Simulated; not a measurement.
# Co2Ge: other elements on the same sites, part 2 of 3

Aim: put other elements on the sites of Co2Ge (Co → Rh, Ge → C), relax each crystal within the symmetry of the start, and see how size, gap and stability follow.

DFT PBE, scalar-relativistic, plane waves, PAW.

### 4 A loose first relaxation (Rh2C)

Input file input.yaml:

```yaml
crystal:
  lattice:
    - [3.9131416363, 0.0, 0.0]
    - [-1.9565708181, 3.3888800656, 0.0]
    - [0.0, 0.0, 4.9001406551]
  atoms:
    - { symbol: Rh, position: [0.6666666667, 0.3333333333, 0.25] }
    - { symbol: Rh, position: [0.0, 0.0, 0.5] }
    - { symbol: Rh, position: [0.0, 0.0, 0.0] }
    - { symbol: Rh, position: [0.3333333333, 0.6666666667, 0.75] }
    - { symbol: C, position: [0.3333333333, 0.6666666667, 0.25] }
    - { symbol: C, position: [0.6666666667, 0.3333333333, 0.75] }
basis:
  ecutwfc: 420
kpoints:
  mp_grid: { grid: [6, 6, 4] }
hamiltonian:
  xc: pbe
scf:
  occupations: { method: gaussian, width: 0.1 }
output:
  forces: true
  stress: true
  eigenvalues: true
relax:
  adjacent_minimum: "off"
  f_tol: 0.05
  max_steps: 60
  cell: { stress_tol: 0.5 }
```

Run with:

```sh
$ dft run input.yaml --threads 1 --pin off --max-ram 2560MiB --backend cpu --events-out ev --progress --plain --runs-dir out
```

Output:

```text
Warning: RAYON_NUM_THREADS=1 ignored (pool sized by the plan → 1); use --threads N
Engine: dft, aarch64-unknown-linux-gnu
Pseudopotentials: kind: paw
Pseudopotential: Rh, paw, valence charge 17, recommended cutoff 420 eV (normal), Rh.paw
Pseudopotential: C, paw, valence charge 4, recommended cutoff 420 eV (normal), C.paw
Functional definition: PBE
  parameter kappa = 0.804
  parameter beta = 0.06672455060314922
  exchange = pbe_x(kappa = kappa, mu = beta*pi^2/3)
  correlation = pbe_c(beta = beta)
Crystal: 6 atoms, lattice volume = 64.982 Å³
Basis set: ecut = 420 eV, 1277 PW (Γ), exchange–correlation on 54×54×72 points (8 copies of the dense FFT grid, shifted against one another)
Bands: 46, of which v1, the nominal top of the filled ones, is band 38 counted from 1 (37 counted from 0)
Symmetry: 24 space group operations
Space group: P63/mmc (ITA 194), of the structure as read, at distance tolerance 4.0e-5 Å
k-points: 21 of 144
Non-local potential: Rh, projectors of the file, l = 0: 3, l = 1: 2, l = 2: 2, l = 3: 1
Non-local potential: C, projectors of the file, l = 0: 2, l = 1: 2, l = 2: 1
PAW form: soft (Blöchl's): semilocal exchange-correlation on the pseudo side does not see the compensation charge
PAW one-centre angular grid: Rh, 590 points (default); XC on 64 Gauss nodes
PAW one-centre angular grid: C, 110 points (default); XC on 64 Gauss nodes
Initial density: superposition of atomic densities (neutral atoms: chi_scale 0, normalization atom), corrected by the library's trained network
Initial wavefunctions: pseudopotential atomic-orbital guess
Functional: x = pbe(κ = 0.804, μ = 0.2195149727645171), c = pbe(β = 0.06672455060314922)
SCF iter   1: F=—  HF=-26106.272197 eV  |F-HF|=—  |Δ(HF+E_count)|=         —  Δρ=1.13e-2  dr2=2.60e-2  ethr=1.77e-3  ⟨swp⟩=5.4  Hψ=3379  notcnv=0
preconditioner: auto → Kerker (q_TF=auto, 2.800 Å⁻¹)  [metal: Δε(μ)=0.011 eV  Ē_g=6.795 eV  σ=0.100 eV  W_gap=0.06  n_scr=22 (ndim 8)  ℏωp=30.6 eV  f_vac=0.000  D(μ)=4.21/eV (n_scr^D=40)]
SCF iter   2: F=—  HF=-26106.274133 eV  |F-HF|=—  |Δ(HF+E_count)|=   1.94e-3  Δρ=5.73e-3  dr2=6.15e-3  ethr=3.42e-5  ⟨swp⟩=2.0  Hψ=1241  notcnv=0
SCF iter   3: F=—  HF=-26106.275182 eV  |F-HF|=—  |Δ(HF+E_count)|=   1.05e-3  Δρ=8.22e-4  dr2=1.73e-4  ethr=8.09e-6  ⟨swp⟩=3.0  Hψ=1768  notcnv=0
SCF iter   4: F=—  HF=-26106.275224 eV  |F-HF|=—  |Δ(HF+E_count)|=   4.14e-5  Δρ=1.49e-4  dr2=9.47e-6  ethr=2.27e-7  ⟨swp⟩=2.6  Hψ=1604  notcnv=0
SCF iter   5: F=—  HF=-26106.275228 eV  |F-HF|=—  |Δ(HF+E_count)|=   4.76e-6  Δρ=3.53e-5  dr2=5.22e-7  ethr=1.25e-8  ⟨swp⟩=2.4  Hψ=1610  notcnv=0
SCF iter   6: F=-26106.275228 eV  HF=-26106.275228 eV  |F-HF|=1.37e-8  |Δ(HF+E_count)|=   5.44e-8  Δρ=8.90e-6  dr2=3.71e-8  ethr=1.32e-10  ⟨swp⟩=7.4  Hψ=3581  notcnv=0
SCF 1 converged in 6 iterations: F = -26106.275228 eV  dr2 = 3.71e-8
relax step   1: F+E_penalty+E_count = -26106.27522834 eV  Δ(F+E_penalty+E_count) = +0.000e0 eV  max|allowed force component| = 2.344e-16 eV/Å  Δτ_max = 0.0000 Å  P = +18.780 GPa  Ω = 64.982 Å³  (6 SCF iters, dr2 threshold 1.00e-7 eV, accepted)
Crystal: 6 atoms, lattice volume = 69.078 Å³
Basis set: ecut = 420 eV, 1385 PW (Γ), exchange–correlation on 54×54×72 points (8 copies of the dense FFT grid, shifted against one another)
Initial density: handed on by an earlier stage of this run
Initial wavefunctions: those handed on with the density
iter 1 solved again at ethr=2.46e-4 eV; its pass at ethr=3.10e-3 eV (dr2=1.87e-1 eV) is discarded
SCF iter   1: F=—  HF=-26106.765859 eV  |F-HF|=—  |Δ(HF+E_count)|=         —  Δρ=1.47e-2  dr2=1.88e-1  ethr=2.46e-4  ⟨swp⟩=1.0  Hψ=4041  notcnv=0
preconditioner: auto → Kerker (q_TF=auto, 2.772 Å⁻¹)  [metal: Δε(μ)=0.006 eV  Ē_g=6.385 eV  σ=0.100 eV  W_gap=0.03  n_scr=22 (ndim 8)  ℏωp=29.6 eV  f_vac=0.000  D(μ)=4.51/eV (n_scr^D=52)]
SCF iter   2: F=—  HF=-26106.746796 eV  |F-HF|=—  |Δ(HF+E_count)|=   1.91e-2  Δρ=7.22e-3  dr2=4.82e-2  ethr=2.46e-4  ⟨swp⟩=1.0  Hψ=966  notcnv=0
SCF iter   3: F=—  HF=-26106.739722 eV  |F-HF|=—  |Δ(HF+E_count)|=   7.07e-3  Δρ=9.20e-4  dr2=4.19e-4  ethr=6.34e-5  ⟨swp⟩=1.6  Hψ=1064  notcnv=0
SCF iter   4: F=—  HF=-26106.739762 eV  |F-HF|=—  |Δ(HF+E_count)|=   3.95e-5  Δρ=1.90e-4  dr2=1.87e-5  ethr=5.52e-7  ⟨swp⟩=2.1  Hψ=1401  notcnv=0
SCF iter   5: F=—  HF=-26106.739761 eV  |F-HF|=—  |Δ(HF+E_count)|=   5.83e-7  Δρ=4.08e-5  dr2=1.08e-6  ethr=2.46e-8  ⟨swp⟩=2.0  Hψ=1473  notcnv=0
SCF iter   6: F=-26106.739761 eV  HF=-26106.739761 eV  |F-HF|=1.87e-8  |Δ(HF+E_count)|=   2.40e-8  Δρ=9.82e-6  dr2=4.13e-8  ethr=7.89e-10  ⟨swp⟩=5.0  Hψ=3201  notcnv=0
SCF 2 converged in 6 iterations: F = -26106.739761 eV  dr2 = 4.13e-8
relax step   2: F+E_penalty+E_count = -26106.73976114 eV  Δ(F+E_penalty+E_count) = -4.645e-1 eV  max|allowed force component| = 2.768e-16 eV/Å  Δτ_max = 0.0000 Å  P = -0.025 GPa  Ω = 69.078 Å³  energy of the carried Pulay correction = -6.529e-3 eV  (6 SCF iters, dr2 threshold 6.00e-7 eV, accepted)
Crystal: 6 atoms, lattice volume = 69.868 Å³
Basis set: ecut = 420 eV, 1397 PW (Γ), exchange–correlation on 54×54×72 points (8 copies of the dense FFT grid, shifted against one another)
iter 1 solved again at ethr=4.27e-5 eV; its pass at ethr=3.10e-3 eV (dr2=3.25e-2 eV) is discarded
SCF iter   1: F=—  HF=-26106.963192 eV  |F-HF|=—  |Δ(HF+E_count)|=         —  Δρ=8.41e-3  dr2=3.22e-2  ethr=4.27e-5  ⟨swp⟩=2.0  Hψ=4305  notcnv=0
preconditioner: auto → Kerker (q_TF=auto, 2.767 Å⁻¹)  [metal: Δε(μ)=0.024 eV  Ē_g=6.350 eV  σ=0.100 eV  W_gap=0.13  n_scr=22 (ndim 8)  ℏωp=29.5 eV  f_vac=0.000  D(μ)=5.39/eV (n_scr^D=60)]
SCF iter   2: F=—  HF=-26106.960499 eV  |F-HF|=—  |Δ(HF+E_count)|=   2.69e-3  Δρ=4.27e-3  dr2=8.09e-3  ethr=4.24e-5  ⟨swp⟩=1.0  Hψ=966  notcnv=0
SCF iter   3: F=—  HF=-26106.959486 eV  |F-HF|=—  |Δ(HF+E_count)|=   1.01e-3  Δρ=6.45e-4  dr2=1.69e-4  ethr=1.06e-5  ⟨swp⟩=1.0  Hψ=966  notcnv=0
SCF iter   4: F=—  HF=-26106.959419 eV  |F-HF|=—  |Δ(HF+E_count)|=   6.73e-5  Δρ=9.96e-5  dr2=4.93e-6  ethr=2.23e-7  ⟨swp⟩=2.6  Hψ=1541  notcnv=0
iter 5 did not close the SCF: its close was put off for the readings that it lacked (scf_convergence_deferred on its scf_iter line)
SCF iter   5: F=-26106.959419 eV  HF=-26106.959419 eV  |F-HF|=2.84e-7  |Δ(HF+E_count)|=   7.41e-7  Δρ=2.92e-5  dr2=4.76e-7  ethr=6.49e-9  ⟨swp⟩=1.2  Hψ=1022  notcnv=0
SCF iter   6: F=-26106.959419 eV  HF=-26106.959419 eV  |F-HF|=1.02e-8  |Δ(HF+E_count)|=   1.41e-8  Δρ=8.82e-6  dr2=2.15e-8  ethr=6.26e-10  ⟨swp⟩=2.5  Hψ=2893  notcnv=0
SCF 3 converged in 6 iterations: F = -26106.959419 eV  dr2 = 2.15e-8
relax step   3: F+E_penalty+E_count = -26106.95941938 eV  Δ(F+E_penalty+E_count) = -2.197e-1 eV  max|allowed force component| = 6.126e-16 eV/Å  Δτ_max = 0.0000 Å  P = -2.419 GPa  Ω = 69.868 Å³  energy of the carried Pulay correction = -7.984e-3 eV  (6 SCF iters, dr2 threshold 6.00e-7 eV, accepted)
[... from here on, the SCF cycles and remarks between the steps are left out ...]
relax step   4: F+E_penalty+E_count = -26107.20598779 eV  Δ(F+E_penalty+E_count) = -2.466e-1 eV  max|allowed force component| = 2.691e-16 eV/Å  Δτ_max = 0.0000 Å  P = +1.238 GPa  Ω = 69.250 Å³  energy of the carried Pulay correction = -7.470e-3 eV  (6 SCF iters, dr2 threshold 6.00e-7 eV, accepted)
relax step   5: F+E_penalty+E_count = -26107.38590898 eV  Δ(F+E_penalty+E_count) = -1.799e-1 eV  max|allowed force component| = 2.560e-16 eV/Å  Δτ_max = 0.0000 Å  P = -0.020 GPa  Ω = 69.781 Å³  energy of the carried Pulay correction = -8.638e-3 eV  (6 SCF iters, dr2 threshold 6.00e-7 eV, accepted)
relax step   6: F+E_penalty+E_count = -26107.54205272 eV  Δ(F+E_penalty+E_count) = -1.561e-1 eV  max|allowed force component| = 5.505e-16 eV/Å  Δτ_max = 0.0000 Å  P = +0.500 GPa  Ω = 69.586 Å³  energy of the carried Pulay correction = -8.746e-3 eV  (6 SCF iters, dr2 threshold 6.00e-7 eV, accepted)
relax step   7: F+E_penalty+E_count = -26107.63761432 eV  Δ(F+E_penalty+E_count) = -9.556e-2 eV  max|allowed force component| = 6.079e-16 eV/Å  Δτ_max = 0.0000 Å  P = -0.589 GPa  Ω = 69.290 Å³  energy of the carried Pulay correction = -8.711e-3 eV  (6 SCF iters, dr2 threshold 6.00e-7 eV, accepted)
relax step   8: F+E_penalty+E_count = -26107.63897894 eV  Δ(F+E_penalty+E_count) = -1.365e-3 eV  max|allowed force component| = 4.449e-16 eV/Å  Δτ_max = 0.0000 Å  P = +0.191 GPa  Ω = 68.918 Å³  energy of the carried Pulay correction = -8.264e-3 eV  (6 SCF iters, dr2 threshold 6.00e-7 eV, accepted)
relax step   9: F+E_penalty+E_count = -26107.64054238 eV  Δ(F+E_penalty+E_count) = -1.563e-3 eV  max|allowed force component| = 1.484e-16 eV/Å  Δτ_max = 0.0000 Å  P = +0.007 GPa  Ω = 69.051 Å³  energy of the carried Pulay correction = -8.414e-3 eV  (6 SCF iters, dr2 threshold 6.00e-7 eV, accepted)
relax step  10: F+E_penalty+E_count = -26108.19310149 eV  Δ(F+E_penalty+E_count) = -5.526e-1 eV  max|allowed force component| = 2.228e-16 eV/Å  Δτ_max = 0.0000 Å  P = +8.919 GPa  Ω = 69.051 Å³  stress off target by 2.50e1 GPa  SCF on the basis re-selected at this cell (its energy is not comparable with the rows above)  (6 SCF iters)
relax step  11: F+E_penalty+E_count = -26108.58599019 eV  Δ(F+E_penalty+E_count) = -3.929e-1 eV  max|allowed force component| = 2.899e-16 eV/Å  Δτ_max = 0.0000 Å  P = +7.667 GPa  Ω = 69.757 Å³  energy of the carried Pulay correction = -7.025e-4 eV  (6 SCF iters, dr2 threshold 6.00e-7 eV, accepted)
relax step  12: F+E_penalty+E_count = -26108.90001729 eV  Δ(F+E_penalty+E_count) = -3.140e-1 eV  max|allowed force component| = 2.598e-16 eV/Å  Δτ_max = 0.0000 Å  P = +3.166 GPa  Ω = 71.310 Å³  energy of the carried Pulay correction = -3.199e-3 eV  (6 SCF iters, dr2 threshold 6.00e-7 eV, accepted)
relax step  13: F+E_penalty+E_count = -26109.12062750 eV  Δ(F+E_penalty+E_count) = -2.206e-1 eV  max|allowed force component| = 3.539e-16 eV/Å  Δτ_max = 0.0000 Å  P = +6.408 GPa  Ω = 71.018 Å³  energy of the carried Pulay correction = -2.064e-3 eV  (6 SCF iters, dr2 threshold 6.00e-7 eV, accepted)
relax step  14: F+E_penalty+E_count = -26109.22293166 eV  Δ(F+E_penalty+E_count) = -1.023e-1 eV  max|allowed force component| = 2.891e-16 eV/Å  Δτ_max = 0.0000 Å  P = -2.062 GPa  Ω = 73.687 Å³  energy of the carried Pulay correction = -7.720e-3 eV  (6 SCF iters, dr2 threshold 6.00e-7 eV, accepted)
relax step  15: F+E_penalty+E_count = -26109.24665535 eV  Δ(F+E_penalty+E_count) = -2.372e-2 eV  max|allowed force component| = 7.355e-16 eV/Å  Δτ_max = 0.0000 Å  P = -0.467 GPa  Ω = 73.446 Å³  energy of the carried Pulay correction = -6.862e-3 eV  (6 SCF iters, dr2 threshold 6.00e-7 eV, accepted)
relax step  16: F+E_penalty+E_count = -26109.24724810 eV  Δ(F+E_penalty+E_count) = -5.927e-4 eV  max|allowed force component| = 9.491e-16 eV/Å  Δτ_max = 0.0000 Å  P = -0.005 GPa  Ω = 73.330 Å³  energy of the carried Pulay correction = -6.557e-3 eV  (6 SCF iters, dr2 threshold 6.00e-7 eV, accepted)
relax step  17: F+E_penalty+E_count = -26109.31572921 eV  Δ(F+E_penalty+E_count) = -6.848e-2 eV  max|allowed force component| = 6.669e-16 eV/Å  Δτ_max = 0.0000 Å  P = +1.171 GPa  Ω = 73.330 Å³  stress off target by 3.53e0 GPa  SCF on the basis re-selected at this cell (its energy is not comparable with the rows above)  (6 SCF iters)
relax step  18: F+E_penalty+E_count = -26109.32897084 eV  Δ(F+E_penalty+E_count) = -1.324e-2 eV  max|allowed force component| = 3.577e-16 eV/Å  Δτ_max = 0.0000 Å  P = +0.417 GPa  Ω = 73.830 Å³  energy of the carried Pulay correction = -6.414e-4 eV  (6 SCF iters, dr2 threshold 6.00e-7 eV, accepted)
relax step  19: F+E_penalty+E_count = -26109.32996940 eV  Δ(F+E_penalty+E_count) = -9.986e-4 eV  max|allowed force component| = 1.064e-16 eV/Å  Δτ_max = 0.0000 Å  P = +0.011 GPa  Ω = 74.065 Å³  energy of the carried Pulay correction = -9.682e-4 eV  (6 SCF iters, dr2 threshold 6.00e-7 eV, accepted)
Basis set: ecut = 420 eV, 1453 PW (Γ), exchange–correlation on 48×48×108 points (8 copies of the dense FFT grid, shifted against one another)
iter 1 solved again at ethr=2.74e-7 eV; its pass at ethr=3.10e-3 eV (dr2=2.08e-4 eV) is discarded
SCF iter   1: F=—  HF=-26109.331066 eV  |F-HF|=—  |Δ(HF+E_count)|=         —  Δρ=2.38e-4  dr2=1.54e-6  ethr=2.74e-7  ⟨swp⟩=3.0  Hψ=5490  notcnv=0
preconditioner: auto → Kerker (q_TF=auto, 2.740 Å⁻¹)  [metal: Δε(μ)=0.020 eV  Ē_g=6.722 eV  σ=0.100 eV  W_gap=0.11  n_scr=36 (ndim 8)  ℏωp=28.6 eV  f_vac=0.000  D(μ)=3.20/eV (n_scr^D=36)]
SCF iter   2: F=—  HF=-26109.331158 eV  |F-HF|=—  |Δ(HF+E_count)|=   9.13e-5  Δρ=1.20e-4  dr2=3.61e-7  ethr=2.03e-9  ⟨swp⟩=2.3  Hψ=1481  notcnv=0
iter 3 did not close the SCF: its close was put off for the readings that it lacked (scf_convergence_deferred on its scf_iter line)
SCF iter   3: F=-26109.331192 eV  HF=-26109.331192 eV  |F-HF|=9.96e-8  |Δ(HF+E_count)|=   3.46e-5  Δρ=7.55e-6  dr2=3.86e-9  ethr=4.75e-10  ⟨swp⟩=2.3  Hψ=1492  notcnv=0
iter 4 did not close the SCF: its close was put off for the readings that it lacked (scf_convergence_deferred on its scf_iter line)
SCF iter   4: F=-26109.331192 eV  HF=-26109.331192 eV  |F-HF|=1.46e-11  |Δ(HF+E_count)|=   1.00e-7  Δρ=8.22e-7  dr2=1.99e-10  ethr=5.08e-12  ⟨swp⟩=2.0  Hψ=1642  notcnv=0
iter 5 did not close the SCF: its close was put off for the readings that it lacked (scf_convergence_deferred on its scf_iter line)
SCF iter   5: F=-26109.331192 eV  HF=-26109.331192 eV  |F-HF|=3.64e-12  |Δ(HF+E_count)|=  6.91e-11  Δρ=1.35e-7  dr2=9.45e-12  ethr=1.00e-12  ⟨swp⟩=1.0  Hψ=966  notcnv=0
SCF iter   6: F=-26109.331192 eV  HF=-26109.331192 eV  |F-HF|=0.00e0  |Δ(HF+E_count)|=  3.64e-12  Δρ=3.56e-8  dr2=1.41e-12  ethr=1.00e-12  ⟨swp⟩=1.0  Hψ=2016  notcnv=0
SCF 20 converged in 6 iterations: F = -26109.331192 eV  dr2 = 1.41e-12
relax step  20: F+E_penalty+E_count = -26109.33119238 eV  Δ(F+E_penalty+E_count) = -1.223e-3 eV  max|allowed force component| = 9.560e-17 eV/Å  Δτ_max = 0.0000 Å  P = +0.003 GPa  Ω = 74.065 Å³  stress off target by 7.11e-2 GPa  SCF on the basis re-selected at this cell (its energy is not comparable with the rows above)  (6 SCF iters)
basis re-selected at this cell: Δ(F+E_penalty+E_count) = -1.223e-3 eV, ΔP = -0.009 GPa vs the last step (what re-selecting the basis moved, of the pressure what is left beyond the Pulay correction that the steps carried, after the strain that the cell walked since its last selection, with what the two solves' SCF thresholds leave and, on support functions, any second-order correction that the steps lacked; it is no measure of the basis error at this ecutwfc). The dense FFT grid was sized anew with the basis: this SCF ran on 24×24×54 points, the steps before it on 24×24×50, so part of this shift can come from that change (see relax.cell in the input reference). This SCF's stress stands 7.11e-2 GPa from its target on what of the cell is left free (relax.cell.stress_tol is 5.00e-1 GPa) and its largest allowed force component is 9.56e-17 eV/Å (relax.f_tol is 5.00e-2 eV/Å): within both
SCF converged after 6 iterations
Free energy (F): -26109.331192 eV
Harris-Foulkes:  -26109.331192 eV  (|F-HF|=0.00e0)
Internal energy: -26109.315201 eV  (E = F + TS)
E sigma→0 (E₀):  -26109.323197 eV
Entropy (-TS):   -0.015992 eV (-2.665 meV/atom)
Fermi energy:    18.308895 eV
--- Per-component energies (eV) ---
  E_band       = -532.890860
  E_kinetic    = 2466.044597
  E_local      = -7431.438691  (includes V_loc(G=0)·N_el)
  E_nonlocal   = 1475.848885
  E_hartree    = 2642.693329
  E_xc         = -980.678196
  E_vxc        = -1229.383371  (∫ρ·V_xc dr)
  E_paw        = -14546.846392  (= ΣΔE_a)
  E_vpaw       = -1099.352748  (= ΣTr[D̂ρ^β])
  E_aug_tail   = 0.003759  (compensation charges beyond the density's cutoff)
  E_ewald      = -9734.942491
  E_smearing   = -0.015992  (= −TS)
  E_closure    = 0.000000  (closes the sum)
  Σ components = -26109.331192   (vs F -26109.331192, Δ=0.00e0)
--- Forces (eV/Å), atoms counted from 1 ---
  atom   1  Rh    -0.00000000    -0.00000000     0.00000000
  atom   2  Rh     0.00000000    -0.00000000     0.00000000
  atom   3  Rh    -0.00000000    -0.00000000     0.00000000
  atom   4  Rh     0.00000000     0.00000000    -0.00000000
  atom   5  C      0.00000000    -0.00000000    -0.00000000
  atom   6  C      0.00000000     0.00000000     0.00000000
  max |Σ_I F_I| component: 7.40e-17 eV/Å
--- Stress (GPa, compression-positive) ---
       -0.031582       0.000000      -0.000000
        0.000000      -0.031582       0.000000
       -0.000000       0.000000       0.071139
  P = ⅓ Tr σ = 0.0027 GPa (0.027 kbar)
--- Band table (eV; the first three rows and the last of 21) ---
  k-point 0: bands = ["-61.2040", "-61.2025", "-59.4889", "-59.4875", "-29.2981", "-29.2981", "-29.2944", "-29.2944", "-28.7893", "-28.7466", "-27.6401", "-27.5813", "-27.2852", "-27.2852", "-27.2806", "-27.2806", "5.2047", "5.7307", "11.0635", "11.0635", "11.4399", "11.4399", "12.4742", "13.0733", "14.1678", "14.1678", "15.6747", "15.6747", "15.9102", "16.2320", "16.4562", "16.4562", "16.6415", "16.8286", "16.8943", "16.8943", "17.7715", "17.7715", "18.8560", "18.8560", "21.5686", "23.0857", "23.4243", "23.5784", "23.5784", "23.9614"]
  k-point 1: bands = ["-61.2038", "-61.2027", "-59.4887", "-59.4877", "-29.2976", "-29.2976", "-29.2949", "-29.2949", "-28.7833", "-28.7531", "-27.6312", "-27.5897", "-27.2845", "-27.2845", "-27.2813", "-27.2813", "5.2760", "5.6473", "11.1138", "11.1138", "11.3792", "11.3792", "12.5748", "13.0021", "14.2924", "14.2924", "15.2091", "15.2091", "15.8286", "16.0451", "16.8286", "16.9592", "16.9990", "16.9990", "17.0119", "17.0119", "17.6823", "17.6823", "18.5941", "18.5941", "21.6052", "22.4514", "23.6494", "23.6494", "23.9164", "23.9164"]
  k-point 2: bands = ["-61.2032", "-61.2032", "-59.4882", "-59.4882", "-29.2962", "-29.2962", "-29.2962", "-29.2962", "-28.7685", "-28.7685", "-27.6102", "-27.6102", "-27.2829", "-27.2829", "-27.2829", "-27.2829", "5.4556", "5.4556", "11.2415", "11.2415", "11.2415", "11.2415", "12.8026", "12.8026", "14.6545", "14.6545", "14.6545", "14.6545", "15.8388", "15.8388", "17.0181", "17.0181", "17.2674", "17.2674", "17.2674", "17.2674", "17.9572", "17.9572", "17.9572", "17.9572", "21.8662", "21.8662", "23.7958", "23.7958", "23.7958", "23.7958"]
  k-point 20: bands = ["-61.1981", "-61.1981", "-59.4855", "-59.4855", "-29.3510", "-29.3510", "-29.3507", "-29.3507", "-28.7524", "-28.7524", "-27.6157", "-27.6157", "-27.3193", "-27.3193", "-27.2963", "-27.2963", "6.9373", "6.9373", "12.1488", "12.1488", "13.0122", "13.0122", "13.2261", "13.2261", "14.5563", "14.5563", "14.5775", "14.5775", "14.9501", "14.9501", "15.8465", "15.8465", "16.9355", "16.9355", "17.6828", "17.6828", "18.0193", "18.0193", "18.4707", "18.4707", "19.9763", "19.9763", "20.8349", "20.8349", "23.6953", "23.6953"]
--- Relaxed structure (17 steps of the walk, 17 accepted, 3 SCFs on fresh bases) ---
  F+E_penalty+E_count = -26109.33119238 eV   max|allowed force component| = 9.560e-17 eV/Å   (the final SCF, on the basis selected at the relaxed cell)
  cell:  # Å, volume = 74.0646 Å³
    - [3.369196276399409, -2.485462561603773e-11, 2.1287097539175488e-28]
    - [-1.6845981381781798, 2.9178095657102534, -2.498916065618429e-17]
    - [8.056933520208414e-33, -3.613299960358041e-17, 7.534026350885664]
  atoms:
    - { symbol: Rh, position: [0.6666666666666665, 0.3333333333333333, 0.24999999999999997] }
    - { symbol: Rh, position: [3.851859888774472e-34, 7.703719777548943e-34, 0.49999999999999994] }
    - { symbol: Rh, position: [-4.460297998271661e-34, -5.666807087845551e-34, -1.3135305853863888e-35] }
    - { symbol: Rh, position: [0.3333333333333333, 0.6666666666666665, 0.7499999999999999] }
    - { symbol: C, position: [0.3333333333333333, 0.6666666666666665, 0.24999999999999997] }
    - { symbol: C, position: [0.6666666666666665, 0.3333333333333333, 0.7499999999999999] }
```

It took 82 s on 1 thread of Arm Neoverse V1, shared host; peak memory 0.36 GiB.

Relaxation path:

```
step  E - E(step 1) (eV/cell)  largest force component (eV/Å)  pressure (GPa)  volume (Å³)
   1                   0.0000                          0.0000           18.78        64.98
   2                  -0.4645                          0.0000           -0.03        69.08
   3                  -0.6842                          0.0000           -2.42        69.87
   4                  -0.9308                          0.0000            1.24        69.25
   5                  -1.1107                          0.0000           -0.02        69.78
   6                  -1.2668                          0.0000            0.50        69.59
   7                  -1.3624                          0.0000           -0.59        69.29
   8                  -1.3638                          0.0000            0.19        68.92
   9                  -1.3653                          0.0000            0.01        69.05
  10                  -1.9179                          0.0000            8.92        69.05
  11                  -2.3108                          0.0000            7.67        69.76
  12                  -2.6248                          0.0000            3.17        71.31
  13                  -2.8454                          0.0000            6.41        71.02
  14                  -2.9477                          0.0000           -2.06        73.69
  15                  -2.9714                          0.0000           -0.47        73.45
  16                  -2.9720                          0.0000            0.00        73.33
  17                  -3.0405                          0.0000            1.17        73.33
  18                  -3.0537                          0.0000            0.42        73.83
  19                  -3.0547                          0.0000            0.01        74.06
  20                  -3.0560                          0.0000            0.00        74.06
```

Step 1 is the start. Steps 10, 17, 20 each repeat the geometry before them on a plane-wave basis chosen anew, so the energy can jump there without any move.

|  | before | after | change |
| --- | --- | --- | --- |
| a (Å) | 3.913 | 3.369 | -13.9 % |
| b (Å) | 3.913 | 3.369 | -13.9 % |
| c (Å) | 4.900 | 7.534 | +53.8 % |
| volume (Å³/atom) | 10.83 | 12.34 | +14.0 % |
| shortest distance (Å) | 2.259 | 1.945 | -13.9 % |
| space group (0.01 Å) | P6_3/mmc | P6_3/mmc | same |

The run keeps the 24 symmetry operations of the start, so it could not have lowered the symmetry.

(Part 2 of 3 ends here.)
